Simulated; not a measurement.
**Co2Ge: the equilibrium cell**

Aim: relax the cell and atoms of Co2Ge.

Computed with an electronic-structure code (DFT r2SCAN, scalar-relativistic, plane waves, PAW, unless a step's input says otherwise).

**Measured values to compare with.**

From “Structure and Magnetism of Co2Ge Nanoparticles”, 2019, pmc:6836187, for a bulk crystal of Co2Ge: lattice constant a 3.914 Å; lattice constant c 5.004 Å.

How close the calculation comes is told below.

## Step 1: The system as given

The structure is hexagonal, space group P6_3/mmc (No. 194). Conventional cell: a = 4.005 Å, b = 4.005 Å, c = 5.015 Å, α = 90.00°, β = 90.00°, γ = 120.00°. Around Co (site symmetry -6m2) lie 5 Ge at 2.31 to 2.51 Å and 6 Co at 2.63 Å. Co (site symmetry -3m) is surrounded by 8 Co at 2.51 to 2.63 Å and 6 Ge at 2.63 Å. Ge (site symmetry -6m2) is surrounded by 11 Co at 2.31 to 2.63 Å.

Coordinates:

```xyz
6
Lattice="4.0053 0.0000 0.0000 -2.0026 3.4687 0.0000 0.0000 0.0000 5.0150" Properties=species:S:1:pos:R:3 pbc="T T T"
Co    2.0026    1.1562    1.2538
Co    0.0000    0.0000    2.5075
Co    0.0000    0.0000    0.0000
Co    0.0000    2.3124    3.7613
Ge    0.0000    2.3124    1.2538
Ge    2.0026    1.1562    3.7613
```

The structure comes from the Materials Project (structure only).

## Step 2: Probe: one point at the start

File input.yaml:

```yaml
crystal:
  lattice:
    - [4.0052799007, 0.0, 0.0]
    - [-2.0026399504, 3.4686741433, 0.0]
    - [0.0, 0.0, 5.015049]
  atoms:
    - { symbol: Co, position: [0.66666667, 0.33333333, 0.25], spin: 3.0 }
    - { symbol: Co, position: [0.0, 0.0, 0.5], spin: 3.0 }
    - { symbol: Co, position: [0.0, 0.0, 0.0], spin: 3.0 }
    - { symbol: Co, position: [0.33333333, 0.66666667, 0.75], spin: 3.0 }
    - { symbol: Ge, position: [0.33333333, 0.66666667, 0.25] }
    - { symbol: Ge, position: [0.66666667, 0.33333333, 0.75] }
basis:
  ecutwfc: 500
kpoints:
  mp_grid: { grid: [6, 6, 4] }
hamiltonian:
  xc: r2scan
scf:
  occupations: { method: gaussian, width: 0.1 }
  lower_state_search: "off"
output:
  forces: true
  stress: true
  eigenvalues: true
  populations: true
magnetization:
  spin_polarized: true
```

Run with:

```console
dft run input.yaml --threads 1 --pin off --max-ram 2560MiB --backend cpu --events-out ev --progress --plain --runs-dir out
```

What it wrote, cut to the lines that bear on the results:

```text
[...]
this state was not tested for a lower state beside it, because the mixer in use, unlike msr1, does not test its closes by its own steps (another_mixer; see scf.mixing.algorithm and scf.lower_state_search)
SCF converged after 25 iterations
Magnetization: 4.6184 μB (50.3092 up, 45.6908 down)
Absolute magnetization: 5.3105 μB (∫|ρ↑−ρ↓|, with the PAW one-centre terms)
Spin contamination: 0.1844 ħ² per cell (⟨S²⟩ above its minimum at these occupations)
Per-site moments (μB) at R_I (Å): [(0.7169585742727772, 0.9538853894038443), (1.74590879213677, 1.03435385625), (1.7459087921367726, 1.03435385625), (0.7169585742727764, 0.9538853894038443), (-0.019395110838838676, 0.9538853894038443), (-0.019395110838838114, 0.9538853894038443)]
Free energy (F): -29131.460541 eV
[...]
E sigma→0 (E₀):  -29131.442294 eV
Entropy (-TS):   -0.036494 eV (-6.082 meV/atom)
Fermi energy:    18.177339 eV
[...]
--- Forces (eV/Å), atoms counted from 1 ---
  atom   1  Co     0.00000000     0.00000000    -0.00000000
  atom   2  Co    -0.00000000     0.00000000    -0.00000000
  atom   3  Co     0.00000000    -0.00000000     0.00000000
  atom   4  Co     0.00000000    -0.00000000     0.00000000
  atom   5  Ge    -0.00000000     0.00000000     0.00000000
  atom   6  Ge     0.00000000    -0.00000000    -0.00000000
[...]
--- Stress (GPa, compression-positive) ---
        2.143037      -0.000000       0.000000
       -0.000000       2.143037      -0.000000
        0.000000      -0.000000      -4.455267
  P = ⅓ Tr σ = -0.0564 GPa (-0.564 kbar)
--- Band table (eV; the first three rows and the last of 42) ---
[...]
--- Löwdin populations: 6 sites ---
  site symbol       q [e]    m [muB]
     0     Co     16.6405     0.7093
     1     Co     16.4148     1.7080
     2     Co     16.4148     1.7080
     3     Co     16.6405     0.7093
     4     Ge     14.5940    -0.0412
     5     Ge     14.5940    -0.0412
  spilling = 0.007307 (of n_electrons = 96.000000)
```

It took 28 s on 1 thread of Intel Xeon 6975P-C (Granite Rapids), shared host; peak memory 0.65 GiB.

By site:

```tsv
atom	moment in the atom's sphere (μB)	Löwdin electrons
Co1	0.72	16.64
Co2	1.75	16.41
Co3	1.75	16.41
Co4	0.72	16.64
Ge5	-0.02	14.59
Ge6	-0.02	14.59
```

The Löwdin counts miss 0.70 of the 96 electrons, which the atomic orbitals do not span, so they are no charges.

The probe gives pressure -0.1 GPa, largest force 0.00 eV/Å, gap on this mesh none (metal). By this gap the next run takes a mesh of 12×12×8.

[end of part 1 of 2]
